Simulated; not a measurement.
# CH₃NO₂Si: single points with varied inputs, part 2 of 2

Gaussian basis; the settings change from run to run. Earlier steps stand in the parts before.

### 6 B97/aug-pcseg-2

Options: finite nuclei.

Contents of in.yaml:

```yaml
crystal:
  periodic: [false, false, false]
  atoms:
    - {symbol: N, position_ang: [-0.866232, 0.394814, 1.116086]}
    - {symbol: Si, position_ang: [0.435849, -0.158712, 0.213245]}
    - {symbol: O, position_ang: [0.912406, 0.680590, -1.182981]}
    - {symbol: C, position_ang: [0.406173, -0.566791, -1.553797]}
    - {symbol: O, position_ang: [0.272516, -1.018619, -2.636708]}
    - {symbol: H, position_ang: [-1.746512, 0.682054, 0.722903]}
    - {symbol: H, position_ang: [-0.828802, 0.483647, 2.117150]}
    - {symbol: H, position_ang: [1.506700, -0.554184, 1.148302]}
basis:
  gaussian: {orbitals: aug-pcseg-2, nuclear_model: gaussian}
hamiltonian: {xc: {name: B97}}
output: {forces: true}
```

The run is started by

```sh
$ dft run in.yaml --threads 2 --pin off --events-out ev --progress --plain --max-ram 4352MiB
```

Log, shortened:

```text
Functional definition: B97
  name "B97"
  cite "Becke, J. Chem. Phys. 107, 8554 (1997) doi:10.1063/1.475007"
[...]
      + integral(e_c_pw_opposite_spin*poly(b97_u_opposite, cos0, cos1, cos2))
1301 factors; their error is unknown
[...]
mean field -14548.06351673 eV, -534.6314732083 hartree, gradient 3.8e-5 eV, S^2 0.000000; 0 other end points of the search recorded, 0 dependent functions left out
[...]
reference -14548.06356065 eV, -534.6314748223 hartree; 23, 23 occupied and 280, 280 virtual orbitals, 1301 factors
Total energy: -14548.06356065 eV, -534.6314748223 hartree
Atom 0 at    -0.866232     0.394814     1.116086 Å, force    -0.110547     0.058619     0.073938 eV/Å
Atom 1 at     0.435849    -0.158712     0.213245 Å, force     0.161965    -0.146144     0.198774 eV/Å
Atom 2 at     0.912406     0.680590    -1.182981 Å, force     0.169957     0.395822    -0.055103 eV/Å
Atom 3 at     0.406173    -0.566791    -1.553797 Å, force    -0.071932    -0.155574     0.181494 eV/Å
Atom 4 at     0.272516    -1.018619    -2.636708 Å, force    -0.053447    -0.189240    -0.444648 eV/Å
Atom 5 at    -1.746512     0.682054     0.722903 Å, force    -0.055910     0.021082     0.001652 eV/Å
Atom 6 at    -0.828802     0.483647     2.117150 Å, force    -0.024424     0.007744     0.057984 eV/Å
Atom 7 at     1.506700    -0.554184     1.148302 Å, force    -0.015662     0.007692    -0.014091 eV/Å
Dipole moment:    -0.305743     0.149542     1.067980 e Å
```

Wall time 13 s (2 threads of Intel Xeon Platinum 8488C, shared host); peak memory 1 GiB.

Largest force 0.486 eV/Å, dipole 5.38 D.

### 7 wB97X-V/6-31G*

Options: coordinates scaled by 1.25, a point charge of -1.00 e beside it.

Contents of in.yaml:

```yaml
crystal:
  periodic: [false, false, false]
  atoms:
    - {symbol: N, position_ang: [-1.082790, 0.493518, 1.395107]}
    - {symbol: Si, position_ang: [0.544812, -0.198390, 0.266557]}
    - {symbol: O, position_ang: [1.140508, 0.850737, -1.478726]}
    - {symbol: C, position_ang: [0.507717, -0.708488, -1.942247]}
    - {symbol: O, position_ang: [0.340646, -1.273273, -3.295885]}
    - {symbol: H, position_ang: [-2.183141, 0.852567, 0.903628]}
    - {symbol: H, position_ang: [-1.036002, 0.604559, 2.646438]}
    - {symbol: H, position_ang: [1.883375, -0.692730, 1.435378]}
basis:
  gaussian: {orbitals: "6-31G*", point_charges: [{charge: -1.00, position_ang: [5.763, 0.489, -0.217]}]}
hamiltonian: {xc: {name: wB97X-V}}
output: {forces: true}
```

The command is unchanged.

Log, shortened:

```text
Functional definition: wB97X-V
  name "wB97X-V"
  cite "Mardirossian & Head-Gordon, Phys. Chem. Chem. Phys. 16, 9904 (2014) doi:10.1039/C3CP54374A"
  cite "Becke, J. Chem. Phys. 107, 8554 (1997) doi:10.1063/1.475007"
  cite "Vydrov & Van Voorhis, J. Chem. Phys. 133, 244103 (2010) doi:10.1063/1.3521275"
[...]
      + integral(e_c_pw_opposite_spin*poly(b97_u_opposite, cos0, cos1)) + vv10(b, c)
796 factors; integrals over basis functions are off by at most 1.1e-3 eV
214 factors; integrals over basis functions are off by at most 9.1e-6 eV
[...]
mean field -14533.73432843 eV, -534.1048852507 hartree, gradient 7.9e-5 eV, S^2 0.000000; 0 other end points of the search recorded, 0 dependent functions left out
[...]
reference -14533.73432692 eV, -534.1048851954 hartree; 23, 23 occupied and 62, 62 virtual orbitals, 796 factors
Total energy: -14533.73432692 eV, -534.1048851954 hartree
Atom 0 at    -1.082790     0.493518     1.395107 Å, force    -0.673780     0.235272     0.403020 eV/Å
Atom 1 at     0.544812    -0.198390     0.266557 Å, force    -0.054414     2.282058    -1.552388 eV/Å
Atom 2 at     1.140508     0.850737    -1.478726 Å, force    -3.154076    -6.337458     1.907162 eV/Å
Atom 3 at     0.507717    -0.708488    -1.942247 Å, force     0.376401     0.420333    -6.295436 eV/Å
Atom 4 at     0.340646    -1.273273    -3.295885 Å, force     1.321006     4.667443    11.050619 eV/Å
Atom 5 at    -2.183141     0.852567     0.903628 Å, force     4.969447    -1.584037     2.152138 eV/Å
Atom 6 at    -1.036002     0.604559     2.646438 Å, force    -0.145294    -0.522416    -5.568588 eV/Å
Atom 7 at     1.883375    -0.692730     1.435378 Å, force    -2.591787     0.884100    -2.209314 eV/Å
Dipole moment:    -0.050723     0.001229     1.389700 e Å
```

It took 4.1 s on 2 threads of Intel Xeon Platinum 8488C, shared host.

Largest force 12.068 eV/Å, dipole 6.68 D.

### 8 B3LYP5/def2-mTZVP

Options: charge +1, multiplicity 2, high accuracy.

Contents of in.yaml:

```yaml
crystal:
  periodic: [false, false, false]
  atoms:
    - {symbol: N, position_ang: [-0.866232, 0.394814, 1.116086]}
    - {symbol: Si, position_ang: [0.435849, -0.158712, 0.213245]}
    - {symbol: O, position_ang: [0.912406, 0.680590, -1.182981]}
    - {symbol: C, position_ang: [0.406173, -0.566791, -1.553797]}
    - {symbol: O, position_ang: [0.272516, -1.018619, -2.636708]}
    - {symbol: H, position_ang: [-1.746512, 0.682054, 0.722903]}
    - {symbol: H, position_ang: [-0.828802, 0.483647, 2.117150]}
    - {symbol: H, position_ang: [1.506700, -0.554184, 1.148302]}
basis:
  gaussian: {orbitals: def2-mTZVP}
total_charge: 1
magnetization: {spin_polarized: true, initial_magnetization: 1}
hamiltonian: {xc: {name: B3LYP5}}
accuracy: high
output: {forces: true}
```

Same command.

Log, shortened:

```text
Functional definition: B3LYP5
  name "B3LYP5"
  cite "Stephens, Devlin, Chabalowski & Frisch, J. Phys. Chem. 98, 11623 (1994) doi:10.1021/j100096a001"
  cite "Becke, Phys. Rev. A 38, 3098 (1988) doi:10.1103/PhysRevA.38.3098"
  cite "Lee, Yang & Parr, Phys. Rev. B 37, 785 (1988) doi:10.1103/PhysRevB.37.785"
  cite "Vosko, Wilk & Nusair, Can. J. Phys. 58, 1200 (1980) doi:10.1139/p80-159"
[...]
2267 factors; integrals over basis functions are off by at most 9.2e-9 eV
[...]
mean field -14536.96768919 eV, -534.2237090671 hartree, gradient 4.9e-8 eV, S^2 0.758046; 0 other end points of the search recorded, 0 dependent functions left out
[...]
reference -14536.96772752 eV, -534.2237104759 hartree; 23, 22 occupied and 94, 95 virtual orbitals, 2267 factors
Total energy: -14536.96772752 eV, -534.2237104759 hartree
Atom 0 at    -0.866232     0.394814     1.116086 Å, force     0.345021    -0.260835    -1.219273 eV/Å
Atom 1 at     0.435849    -0.158712     0.213245 Å, force     0.334445     1.209377     4.152030 eV/Å
Atom 2 at     0.912406     0.680590    -1.182981 Å, force    -0.684942    -1.438034    -0.056476 eV/Å
Atom 3 at     0.406173    -0.566791    -1.553797 Å, force     0.730511     1.209741    -3.874566 eV/Å
Atom 4 at     0.272516    -1.018619    -2.636708 Å, force    -0.254862    -0.509554     1.005563 eV/Å
Atom 5 at    -1.746512     0.682054     0.722903 Å, force    -0.420080     0.298392    -0.021815 eV/Å
Atom 6 at    -0.828802     0.483647     2.117150 Å, force    -0.052745    -0.275634     0.506657 eV/Å
Atom 7 at     1.506700    -0.554184     1.148302 Å, force     0.002653    -0.233454    -0.492119 eV/Å
Dipole moment:    -0.265722    -0.012674     0.802057 e Å
```

Run time: 9.5 s. Hardware: 2 threads of Intel Xeon Platinum 8488C, shared host; peak memory 0.61 GiB.

Largest force 4.337 eV/Å, ⟨S²⟩ 0.758.

### 9 MP2/def2-TZVPD

Set apart from the defaults: density fitting with def2-universal-jkfit, correlated electrons set to all.

in.yaml, as its differences from that of step 8:

```diff
@@ -12,7 +12,5 @@
 basis:
-  gaussian: {orbitals: def2-mTZVP}
-total_charge: 1
-magnetization: {spin_polarized: true, initial_magnetization: 1}
-hamiltonian: {xc: {name: B3LYP5}}
-accuracy: high
+  gaussian: {orbitals: def2-TZVPD, fitting: {mean_field: def2-universal-jkfit}}
+hamiltonian: {xc: {name: HF}}
+correlation: {method: mp2, electrons: all}
 output: {forces: true}
```

Same command.

Log, shortened:

```text
Functional definition: HF
  name "HF"
  cite "Fock, Z. Phys. 61, 126 (1930) doi:10.1007/BF01340294"
  parent pbe
[...]
488 factors; integrals over basis functions are off by at most 8.8e-1 eV
[...]
mean field -14499.99296113 eV, -532.8649128734 hartree, gradient 3.0e-6 eV, S^2 0.000000; 0 other end points of the search recorded, 0 dependent functions left out
reference -14499.99296113 eV, -532.8649128734 hartree; 23, 23 occupied and 201, 201 virtual orbitals, 488 factors
second order -30.46815950 eV of doubles, -0.00000000 eV of singles
[...]
Total energy: -14530.46112063 eV, -533.9845970830 hartree
Atom 0 at    -0.866232     0.394814     1.116086 Å, force     0.168441    -0.088917    -0.121108 eV/Å
Atom 1 at     0.435849    -0.158712     0.213245 Å, force     0.108569    -0.091099     0.097368 eV/Å
Atom 2 at     0.912406     0.680590    -1.182981 Å, force     0.310245     0.744185     0.059600 eV/Å
Atom 3 at     0.406173    -0.566791    -1.553797 Å, force    -0.203108    -0.358087     0.764287 eV/Å
Atom 4 at     0.272516    -1.018619    -2.636708 Å, force    -0.082051    -0.298704    -0.771539 eV/Å
Atom 5 at    -1.746512     0.682054     0.722903 Å, force    -0.106608     0.041129    -0.029974 eV/Å
Atom 6 at    -0.828802     0.483647     2.117150 Å, force    -0.015705     0.007184     0.127168 eV/Å
Atom 7 at     1.506700    -0.554184     1.148302 Å, force    -0.179783     0.044310    -0.125803 eV/Å
Dipole moment:    -0.304945     0.133314     1.063729 e Å
```

Wall time 4.4 s (2 threads of Intel Xeon Platinum 8488C, shared host); peak memory 0.49 GiB.

Largest force 0.868 eV/Å, dipole 5.35 D.

### 10 r2SCAN/def2-mTZVPP

in.yaml, as its differences from that of step 9:

```diff
@@ -12,5 +12,3 @@
 basis:
-  gaussian: {orbitals: def2-TZVPD, fitting: {mean_field: def2-universal-jkfit}}
-hamiltonian: {xc: {name: HF}}
-correlation: {method: mp2, electrons: all}
-output: {forces: true}
+  gaussian: {orbitals: def2-mTZVPP}
+hamiltonian: {xc: {name: r2SCAN}}
```

Same command.

Log:

```text
Functional definition: r2SCAN
  name "r2SCAN"
  cite "Furness, Kaplan, Ning, Perdew & Sun, J. Phys. Chem. Lett. 11, 8208 (2020) doi:10.1021/acs.jpclett.0c02405"
  cite "Furness, Kaplan, Ning, Perdew & Sun, J. Phys. Chem. Lett. 11, 9248 (2020) doi:10.1021/acs.jpclett.0c03077"
  parent r2scan
  parameter k0 = 0.174
  parameter k1 = 0.065
  parameter a1 = 4.9479
  exchange = r2scan_x(k0 = k0, k1 = k1, a1 = a1)
  correlation = r2scan_c
1058 factors; their error is unknown
mean field evaluation 1: about -14535.0721 eV, gradient 8.2e1 eV
mean field evaluation 2: about -14502.3605 eV, gradient 1.5e2 eV
mean field evaluation 4: about -14546.3158 eV, gradient 1.5e1 eV
mean field evaluation 8: about -14546.7325 eV, gradient 1.5e-1 eV
mean field evaluation 16: about -14546.7170 eV, gradient 4.2e-4 eV
mean field -14546.71697263 eV, -534.5819886252 hartree, gradient 2.5e-5 eV, S^2 0.000000; 0 other end points of the search recorded, 0 dependent functions left out
reference -14546.71698189 eV, -534.5819889654 hartree; 23, 23 occupied and 110, 110 virtual orbitals, 1058 factors
Total energy: -14546.71698189 eV, -534.5819889654 hartree
```

Run time: 1.9 s. Hardware: 2 threads of Intel Xeon Platinum 8488C, shared host.

### 11 The runs in one table

| level | charge | multiplicity | geometry | functions | energy (eV) | time |
| --- | --- | --- | --- | --- | --- | --- |
| LC-wPBE/aug-cc-pVDZ | 1 | 2 | relaxed | 146 | -14532.305 | 4 s |
| r2SCANh/x2c-TZVPPall | 0 | 1 | scaled | 208 | -14557.472 | 4.7 s |
| wB97X/6-31G* | -1 | 2 | shaken | 85 | -14541.361 | 7.5 s |
| B3LYP/6-31++G** | 0 | 1 | shaken | 117 | -14542.247 | 2.2 s |
| B97/aug-pcseg-2 | 0 | 1 | relaxed | 303 | -14548.064 | 13 s |
| wB97X-V/6-31G* | 0 | 1 | scaled, point charge | 85 | -14533.734 | 4.1 s |
| B3LYP5/def2-mTZVP | 1 | 2 | relaxed | 117 | -14536.968 | 9.5 s |
| MP2/def2-TZVPD | 0 | 1 | relaxed | 224 | -14530.461 | 4.4 s |
| r2SCAN/def2-mTZVPP | 0 | 1 | relaxed | 133 | -14546.717 | 1.9 s |

### 12 Outcome

What follows sums up all 2 parts.

| quantity | value |
| --- | --- |
| runs | 9 |
| quickest | r2SCAN/def2-mTZVPP, 1.9 s |
| slowest | B97/aug-pcseg-2, 13 s |
| spread of total energies, same state and geometry | 17.6 eV |
| dipole, same state and geometry | 5.35 to 5.38 D |

**Reading.** B97/aug-pcseg-2 took 7 times as long as r2SCAN/def2-mTZVPP. The jobs differ in tasks and options as well as level. Total energies at one charge and spin differ by 18 eV between levels, so only differences within one level mean anything. At the PBE0-D4/def2-TZVP geometry and in the same state, runs without warnings or point charges leave forces up to 0.87 eV/Å (MP2/def2-TZVPD), against 23.2 eV/Å where the atoms were moved.
